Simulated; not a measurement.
# C3NNa: geometry at several levels

Wanted for C3NNa: geometry at several levels.

Method: the levels named in each step.

**Experimental background.**

From “Discovery of two metallic cyanoacetylides in IRC+10216: HMgCCCN and NaCCCN”, 2023, arxiv:2304.01066, for the gas of C3NNa: rotational constant 1321.09 ± 0.000027 MHz.

The runs below are set against these values where they give the same quantity.

### Step 1. The system as given

Bond lengths: N1–C2 1.153 Å, C2–C3 1.364 Å, C3–C4 1.220 Å, C4–Na5 2.174 Å. Angles: N1–C2–C3 180.0°, C2–C3–C4 180.0°, C3–C4–Na5 180.0°.

Coordinates:

```xyz
5

N     0.0000    0.0000   -2.6636
C     0.0000    0.0000   -1.5104
C     0.0000    0.0000   -0.1466
C     0.0000    0.0000    1.0733
Na    0.0000    0.0000    3.2473
```

### Step 2. A rough first relaxation, PBE-D4/def2-SVP

This run stands in another session on the same molecule. It ended at:

```xyz
5

N     0.0000    0.0000   -2.7181
C     0.0000    0.0000   -1.5355
C     0.0000    0.0000   -0.1629
C     0.0000    0.0000    1.0885
Na    0.0000    0.0000    3.3279
```

### Step 3. Relaxation, HF/STO-3G

The input, input.yaml:

```yaml
crystal:
  periodic: [false, false, false]
  atoms:
    - { symbol: "N", position_ang: [0.0, 0.0, -2.71806694] }
    - { symbol: C, position_ang: [0.0, 0.0, -1.53551541] }
    - { symbol: C, position_ang: [0.0, 0.0, -0.16285575] }
    - { symbol: C, position_ang: [0.0, 0.0, 1.08852505] }
    - { symbol: Na, position_ang: [0.0, 0.0, 3.32790306] }
basis:
  gaussian: { orbitals: STO-3G }
hamiltonian:
  xc: hf
relax:
  f_tol: 0.002
  max_steps: 150
```

On the command line:

```
$ dft run input.yaml --threads 2 --pin off --max-ram 5120MiB --backend cpu --events-out ev --progress --plain --runs-dir out
```

Output:

```text
Warning: RAYON_NUM_THREADS=2 ignored (pool sized by the plan → 2); use --threads N
The last accepted step is kept in <dir> (removed where the run ends without a failure and the disk answers)
Engine: dft, x86_64-unknown-linux-gnu
Functional definition: HF
  exchange = exact_x
  correlation = 0
392 factors; integrals over basis functions are off by at most 6.4e-5 eV
mean field evaluation 1: about -8859.7162 eV, gradient 3.3e1 eV
mean field evaluation 2: about -8859.7059 eV, gradient 3.3e1 eV
mean field evaluation 4: about -8862.7935 eV, gradient 3.2e0 eV
mean field evaluation 8: about -8862.8395 eV, gradient 1.6e-1 eV
mean field -8862.83953147 eV, -325.7033453331 hartree, gradient 1.6e-5 eV, S^2 0.000000; 0 other end points of the search recorded, 0 dependent functions left out
the calculation of the forces begins
reference -8862.83953147 eV, -325.7033453331 hartree; 18, 18 occupied and 11, 11 virtual orbitals, 392 factors
relax step   1: F+E_penalty+E_count = -8862.83953147 eV  Δ(F+E_penalty+E_count) = +0.000e0 eV  max|allowed force component| = 7.793e0 eV/Å  Δτ_max = 0.0000 Å  (33 SCF iters, accepted)
these checks for a lower state are left out or cut short: starts, cluster_reference, orbital_swaps, neighbouring_geometries, increment
392 factors; integrals over basis functions are off by at most 9.6e-5 eV
mean field evaluation 16: about -8863.1628 eV, gradient 2.3e-1 eV
mean field -8863.16298570 eV, -325.7152320569 hartree, gradient 1.1e-5 eV, S^2 0.000000; 0 other end points of the search recorded, 0 dependent functions left out
the calculation of the forces begins
reference -8863.16298570 eV, -325.7152320569 hartree; 18, 18 occupied and 11, 11 virtual orbitals, 392 factors
relax step   2: F+E_penalty+E_count = -8863.16298570 eV  Δ(F+E_penalty+E_count) = -3.235e-1 eV  max|allowed force component| = 1.508e0 eV/Å  Δτ_max = 0.1963 Å  (29 SCF iters, accepted)
these checks for a lower state are left out or cut short: starts, cluster_reference, orbital_swaps, neighbouring_geometries, increment
392 factors; integrals over basis functions are off by at most 8.7e-5 eV
mean field -8863.20490175 eV, -325.7167724433 hartree, gradient 9.6e-6 eV, S^2 0.000000; 0 other end points of the search recorded, 0 dependent functions left out
the calculation of the forces begins
reference -8863.20490175 eV, -325.7167724433 hartree; 18, 18 occupied and 11, 11 virtual orbitals, 392 factors
relax step   3: F+E_penalty+E_count = -8863.20490175 eV  Δ(F+E_penalty+E_count) = -4.192e-2 eV  max|allowed force component| = 3.749e-1 eV/Å  Δτ_max = 0.0524 Å  (31 SCF iters, accepted)
these checks for a lower state are left out or cut short: starts, cluster_reference, orbital_swaps, neighbouring_geometries, increment
392 factors; integrals over basis functions are off by at most 8.6e-5 eV
mean field evaluation 32: about -8863.2054 eV, gradient 2.4e-1 eV
mean field -8863.20566002 eV, -325.7168003092 hartree, gradient 9.6e-6 eV, S^2 0.000000; 0 other end points of the search recorded, 0 dependent functions left out
the calculation of the forces begins
reference -8863.20566002 eV, -325.7168003092 hartree; 18, 18 occupied and 11, 11 virtual orbitals, 392 factors
relax step   4: F+E_penalty+E_count = -8863.20566002 eV  Δ(F+E_penalty+E_count) = -7.583e-4 eV  max|allowed force component| = 8.033e-2 eV/Å  Δτ_max = 0.0052 Å  (32 SCF iters, accepted)
these checks for a lower state are left out or cut short: starts, cluster_reference, orbital_swaps, neighbouring_geometries, increment
392 factors; integrals over basis functions are off by at most 8.6e-5 eV
mean field -8863.20571665 eV, -325.7168023902 hartree, gradient 9.6e-6 eV, S^2 0.000000; 0 other end points of the search recorded, 0 dependent functions left out
the calculation of the forces begins
reference -8863.20571665 eV, -325.7168023902 hartree; 18, 18 occupied and 11, 11 virtual orbitals, 392 factors
relax step   5: F+E_penalty+E_count = -8863.20571665 eV  Δ(F+E_penalty+E_count) = -5.663e-5 eV  max|allowed force component| = 4.663e-3 eV/Å  Δτ_max = 0.0007 Å  (32 SCF iters, accepted)
these checks for a lower state are left out or cut short: starts, cluster_reference, orbital_swaps, neighbouring_geometries, increment
392 factors; integrals over basis functions are off by at most 8.6e-5 eV
mean field -8863.20571718 eV, -325.7168024099 hartree, gradient 9.6e-6 eV, S^2 0.000000; 0 other end points of the search recorded, 0 dependent functions left out
the calculation of the forces begins
reference -8863.20571718 eV, -325.7168024099 hartree; 18, 18 occupied and 11, 11 virtual orbitals, 392 factors
relax step   6: F+E_penalty+E_count = -8863.20571718 eV  Δ(F+E_penalty+E_count) = -5.364e-7 eV  max|allowed force component| = 2.857e-4 eV/Å  Δτ_max = 0.0001 Å  (32 SCF iters, accepted)
392 factors; integrals over basis functions are off by at most 8.6e-5 eV
mean field evaluation 64: about -8863.1647 eV, gradient 3.0e0 eV
mean field -8863.20571718 eV, -325.7168024099 hartree, gradient 9.6e-6 eV, S^2 0.000000; 1 other end points of the search recorded, 0 dependent functions left out
the calculation of the forces begins
reference -8863.20571718 eV, -325.7168024099 hartree; 18, 18 occupied and 11, 11 virtual orbitals, 392 factors
Total energy: -8863.20571718 eV, -325.7168024099 hartree
Atom 0 at    -0.000000     0.000000    -2.665066 Å, force    -0.000000     0.000000     0.000286 eV/Å
Atom 1 at    -0.000000    -0.000000    -1.505418 Å, force     0.000000    -0.000000    -0.000276 eV/Å
Atom 2 at     0.000000    -0.000000    -0.105964 Å, force    -0.000000     0.000000    -0.000124 eV/Å
Atom 3 at     0.000000     0.000000     1.087122 Å, force     0.000000    -0.000000     0.000151 eV/Å
Atom 4 at    -0.000000     0.000000     3.189316 Å, force    -0.000000    -0.000000    -0.000037 eV/Å
Dipole moment:     0.000000     0.000000     2.678701 e Å
```

Run time: 1.4 s. Hardware: 2 threads of Intel Xeon Platinum 8488C (Sapphire Rapids), shared host; peak memory 0.099 GiB.

Step by step:

```csv
step,E - E(step 1) (eV),largest force component (eV/Å)
1,0.0000,7.7928
2,-0.3235,1.5082
3,-0.3654,0.3749
4,-0.3661,0.0803
5,-0.3662,0.0047
6,-0.3662,0.0003
```

Step 1 is the start.

Before: Bond lengths: N1–C2 1.183 Å, C2–C3 1.373 Å, C3–C4 1.251 Å, C4–Na5 2.239 Å. Angles: N1–C2–C3 180.0°, C2–C3–C4 180.0°, C3–C4–Na5 180.0°.

After: Bond lengths: N1–C2 1.160 Å, C2–C3 1.399 Å, C3–C4 1.193 Å, C4–Na5 2.102 Å. Angles: N1–C2–C3 180.0°, C2–C3–C4 180.0°, C3–C4–Na5 180.0°.

### Step 4. Relaxation, HF/6-31G*

Edit input.yaml of step 3 so:

```diff
@@ -9,3 +9,3 @@
 basis:
-  gaussian: { orbitals: STO-3G }
+  gaussian: { orbitals: "6-31G*" }
 hamiltonian:
```

On the command line:

```
$ dft run input.yaml --threads 2 --pin off --max-ram 5120MiB --backend cpu --events-out ev --progress --plain --runs-dir out
```

Output:

```text
Warning: RAYON_NUM_THREADS=2 ignored (pool sized by the plan → 2); use --threads N
[... 5 set-up lines as earlier in the session ...]
805 factors; integrals over basis functions are off by at most 3.2e-4 eV
mean field evaluation 1: about -8972.1678 eV, gradient 3.1e1 eV
mean field evaluation 2: about -8972.2611 eV, gradient 3.1e1 eV
mean field evaluation 4: about -8974.8399 eV, gradient 4.8e0 eV
mean field evaluation 8: about -8974.9295 eV, gradient 3.8e-1 eV
mean field -8974.92996670 eV, -329.8225928500 hartree, gradient 1.2e-5 eV, S^2 0.000000; 0 other end points of the search recorded, 0 dependent functions left out
the calculation of the forces begins
reference -8974.92996670 eV, -329.8225928500 hartree; 18, 18 occupied and 61, 61 virtual orbitals, 805 factors
relax step   1: F+E_penalty+E_count = -8974.92996670 eV  Δ(F+E_penalty+E_count) = +0.000e0 eV  max|allowed force component| = 5.752e0 eV/Å  Δτ_max = 0.0000 Å  (44 SCF iters, accepted)
these checks for a lower state are left out or cut short: starts, cluster_reference, orbital_swaps, neighbouring_geometries, increment
805 factors; integrals over basis functions are off by at most 3.2e-4 eV
mean field evaluation 16: about -8975.0203 eV, gradient 7.5e-2 eV
mean field -8975.12569658 eV, -329.8297857905 hartree, gradient 6.4e-5 eV, S^2 0.000000; 0 other end points of the search recorded, 0 dependent functions left out
the calculation of the forces begins
reference -8975.12569658 eV, -329.8297857905 hartree; 18, 18 occupied and 61, 61 virtual orbitals, 805 factors
relax step   2: F+E_penalty+E_count = -8975.12569658 eV  Δ(F+E_penalty+E_count) = -1.957e-1 eV  max|allowed force component| = 9.283e-1 eV/Å  Δτ_max = 0.0452 Å  (37 SCF iters, accepted)
these checks for a lower state are left out or cut short: starts, cluster_reference, orbital_swaps, neighbouring_geometries, increment
805 factors; integrals over basis functions are off by at most 3.2e-4 eV
mean field -8975.12975114 eV, -329.8299347929 hartree, gradient 5.5e-5 eV, S^2 0.000000; 0 other end points of the search recorded, 0 dependent functions left out
the calculation of the forces begins
reference -8975.12975114 eV, -329.8299347929 hartree; 18, 18 occupied and 61, 61 virtual orbitals, 805 factors
relax step   3: F+E_penalty+E_count = -8975.12975114 eV  Δ(F+E_penalty+E_count) = -4.055e-3 eV  max|allowed force component| = 1.584e-1 eV/Å  Δτ_max = 0.0091 Å  (39 SCF iters, accepted)
these checks for a lower state are left out or cut short: starts, cluster_reference, orbital_swaps, neighbouring_geometries, increment
805 factors; integrals over basis functions are off by at most 3.2e-4 eV
mean field evaluation 32: about -8975.1298 eV, gradient 1.3e-1 eV
mean field -8975.12984669 eV, -329.8299383043 hartree, gradient 1.2e-5 eV, S^2 0.000000; 0 other end points of the search recorded, 0 dependent functions left out
the calculation of the forces begins
reference -8975.12984669 eV, -329.8299383043 hartree; 18, 18 occupied and 61, 61 virtual orbitals, 805 factors
relax step   4: F+E_penalty+E_count = -8975.12984669 eV  Δ(F+E_penalty+E_count) = -9.555e-5 eV  max|allowed force component| = 2.039e-2 eV/Å  Δτ_max = 0.0011 Å  (30 SCF iters, accepted)
these checks for a lower state are left out or cut short: starts, cluster_reference, orbital_swaps, neighbouring_geometries, increment
805 factors; integrals over basis functions are off by at most 3.2e-4 eV
mean field -8975.12984857 eV, -329.8299383735 hartree, gradient 7.9e-5 eV, S^2 0.000000; 0 other end points of the search recorded, 0 dependent functions left out
the calculation of the forces begins
reference -8975.12984857 eV, -329.8299383735 hartree; 18, 18 occupied and 61, 61 virtual orbitals, 805 factors
relax step   5: F+E_penalty+E_count = -8975.12984857 eV  Δ(F+E_penalty+E_count) = -1.884e-6 eV  max|allowed force component| = 1.257e-3 eV/Å  Δτ_max = 0.0001 Å  (26 SCF iters, accepted)
805 factors; integrals over basis functions are off by at most 3.2e-4 eV
mean field -8975.12984857 eV, -329.8299383735 hartree, gradient 7.9e-5 eV, S^2 0.000000; 1 other end points of the search recorded, 0 dependent functions left out
the calculation of the forces begins
reference -8975.12984857 eV, -329.8299383735 hartree; 18, 18 occupied and 61, 61 virtual orbitals, 805 factors
Total energy: -8975.12984857 eV, -329.8299383735 hartree
Atom 0 at    -0.000000    -0.000000    -2.682639 Å, force    -0.000000     0.000000     0.000090 eV/Å
Atom 1 at     0.000000     0.000000    -1.542402 Å, force     0.000000     0.000000    -0.000000 eV/Å
Atom 2 at     0.000000     0.000000    -0.155210 Å, force    -0.000000     0.000000    -0.001257 eV/Å
Atom 3 at     0.000000     0.000000     1.056745 Å, force     0.000000    -0.000000     0.001162 eV/Å
Atom 4 at    -0.000000    -0.000000     3.323496 Å, force    -0.000000     0.000000     0.000005 eV/Å
Dipole moment:    -0.000000     0.000000     2.785709 e Å
```

It took 3.7 s on 2 threads of Intel Xeon Platinum 8488C (Sapphire Rapids), shared host; peak memory 0.15 GiB.

The steps of the relaxation:

| step | energy from step 1 (eV) | largest force component (eV/Å) |
| --- | --- | --- |
| 1 | 0.0000 | 5.7515 |
| 2 | -0.1957 | 0.9283 |
| 3 | -0.1998 | 0.1584 |
| 4 | -0.1999 | 0.0204 |
| 5 | -0.1999 | 0.0013 |

Step 1 is the start.

Before: Bond lengths: N1–C2 1.183 Å, C2–C3 1.373 Å, C3–C4 1.251 Å, C4–Na5 2.239 Å. Angles: N1–C2–C3 180.0°, C2–C3–C4 180.0°, C3–C4–Na5 180.0°.

After: Bond lengths: N1–C2 1.140 Å, C2–C3 1.387 Å, C3–C4 1.212 Å, C4–Na5 2.267 Å. Angles: N1–C2–C3 180.0°, C2–C3–C4 180.0°, C3–C4–Na5 180.0°.

### Step 5. Relaxation, LDA/def2-SVP

Edit input.yaml of step 4 so:

```diff
@@ -9,5 +9,5 @@
 basis:
-  gaussian: { orbitals: "6-31G*" }
+  gaussian: { orbitals: def2-SVP }
 hamiltonian:
-  xc: hf
+  xc: lda
 relax:
```

On the command line:

```
$ dft run input.yaml --threads 2 --pin off --max-ram 5120MiB --backend cpu --events-out ev --progress --plain --runs-dir out
```

Output:

```text
Warning: RAYON_NUM_THREADS=2 ignored (pool sized by the plan → 2); use --threads N
[... 2 set-up lines as earlier in the session ...]
Functional definition: SPW92
  exchange = slater_x
  correlation = pw_c
821 factors; their error is unknown
mean field evaluation 1: about -8938.9528 eV, gradient 4.9e1 eV
mean field evaluation 2: about -8917.8627 eV, gradient 9.1e1 eV
mean field evaluation 4: about -8944.5006 eV, gradient 2.3e1 eV
mean field evaluation 8: about -8946.0677 eV, gradient 9.7e-2 eV
mean field evaluation 16: about -8946.0035 eV, gradient 1.3e-5 eV
mean field -8946.00346252 eV, -328.7595634288 hartree, gradient 1.3e-5 eV, S^2 0.000000; 0 other end points of the search recorded, 0 dependent functions left out
the calculation of the forces begins
reference -8946.00350567 eV, -328.7595650144 hartree; 18, 18 occupied and 53, 53 virtual orbitals, 821 factors
relax step   1: F+E_penalty+E_count = -8946.00346252 eV  Δ(F+E_penalty+E_count) = +0.000e0 eV  max|allowed force component| = 6.967e-1 eV/Å  Δτ_max = 0.0000 Å  (28 SCF iters, accepted)
these checks for a lower state are left out or cut short: starts, cluster_reference, orbital_swaps, neighbouring_geometries, increment
821 factors; their error is unknown
mean field -8946.01329526 eV, -328.7599247753 hartree, gradient 2.4e-5 eV, S^2 0.000000; 0 other end points of the search recorded, 0 dependent functions left out
the calculation of the forces begins
reference -8946.01333827 eV, -328.7599263557 hartree; 18, 18 occupied and 53, 53 virtual orbitals, 821 factors
relax step   2: F+E_penalty+E_count = -8946.01329526 eV  Δ(F+E_penalty+E_count) = -9.833e-3 eV  max|allowed force component| = 1.138e-1 eV/Å  Δτ_max = 0.0307 Å  (31 SCF iters, accepted)
these checks for a lower state are left out or cut short: starts, cluster_reference, orbital_swaps, neighbouring_geometries, increment
821 factors; their error is unknown
mean field evaluation 32: about -8946.0135 eV, gradient 2.4e-5 eV
mean field -8946.01350064 eV, -328.7599323230 hartree, gradient 2.4e-5 eV, S^2 0.000000; 0 other end points of the search recorded, 0 dependent functions left out
the calculation of the forces begins
reference -8946.01354362 eV, -328.7599339022 hartree; 18, 18 occupied and 53, 53 virtual orbitals, 821 factors
relax step   3: F+E_penalty+E_count = -8946.01350064 eV  Δ(F+E_penalty+E_count) = -2.054e-4 eV  max|allowed force component| = 1.914e-2 eV/Å  Δτ_max = 0.0050 Å  (32 SCF iters, accepted)
these checks for a lower state are left out or cut short: starts, cluster_reference, orbital_swaps, neighbouring_geometries, increment
821 factors; their error is unknown
mean field -8946.01350247 eV, -328.7599323899 hartree, gradient 2.6e-5 eV, S^2 0.000000; 0 other end points of the search recorded, 0 dependent functions left out
the calculation of the forces begins
reference -8946.01354544 eV, -328.7599339691 hartree; 18, 18 occupied and 53, 53 virtual orbitals, 821 factors
relax step   4: F+E_penalty+E_count = -8946.01350247 eV  Δ(F+E_penalty+E_count) = -1.821e-6 eV  max|allowed force component| = 1.402e-3 eV/Å  Δτ_max = 0.0001 Å  (20 SCF iters, accepted)
821 factors; their error is unknown
mean field -8946.01350247 eV, -328.7599323899 hartree, gradient 2.6e-5 eV, S^2 0.000000; 1 other end points of the search recorded, 0 dependent functions left out
the calculation of the forces begins
reference -8946.01354544 eV, -328.7599339691 hartree; 18, 18 occupied and 53, 53 virtual orbitals, 821 factors
Total energy: -8946.01354544 eV, -328.7599339691 hartree
Atom 0 at     0.000000    -0.000000    -2.698119 Å, force     0.000000    -0.000000    -0.000883 eV/Å
Atom 1 at     0.000000     0.000000    -1.521797 Å, force    -0.000000     0.000000     0.001402 eV/Å
Atom 2 at    -0.000000     0.000000    -0.158954 Å, force     0.000000    -0.000000    -0.000669 eV/Å
Atom 3 at    -0.000000     0.000000     1.086554 Å, force     0.000000    -0.000000    -0.000065 eV/Å
Atom 4 at     0.000000    -0.000000     3.292305 Å, force    -0.000000     0.000000     0.000215 eV/Å
Dipole moment:    -0.000000    -0.000000     2.548067 e Å
```

Run time: 2.1 s. Hardware: 2 threads of Intel Xeon Platinum 8488C (Sapphire Rapids), shared host; peak memory 0.14 GiB.

Relaxation path:

| step | energy from step 1 (eV) | largest force component (eV/Å) |
| --- | --- | --- |
| 1 | 0.0000 | 0.6967 |
| 2 | -0.0098 | 0.1138 |
| 3 | -0.0100 | 0.0191 |
| 4 | -0.0100 | 0.0014 |

Step 1 is the start.

Before: Bond lengths: N1–C2 1.183 Å, C2–C3 1.373 Å, C3–C4 1.251 Å, C4–Na5 2.239 Å. Angles: N1–C2–C3 180.0°, C2–C3–C4 180.0°, C3–C4–Na5 180.0°.

After: Bond lengths: N1–C2 1.176 Å, C2–C3 1.363 Å, C3–C4 1.246 Å, C4–Na5 2.206 Å. Angles: N1–C2–C3 180.0°, C2–C3–C4 180.0°, C3–C4–Na5 180.0°.

[end of part 1 of 2]
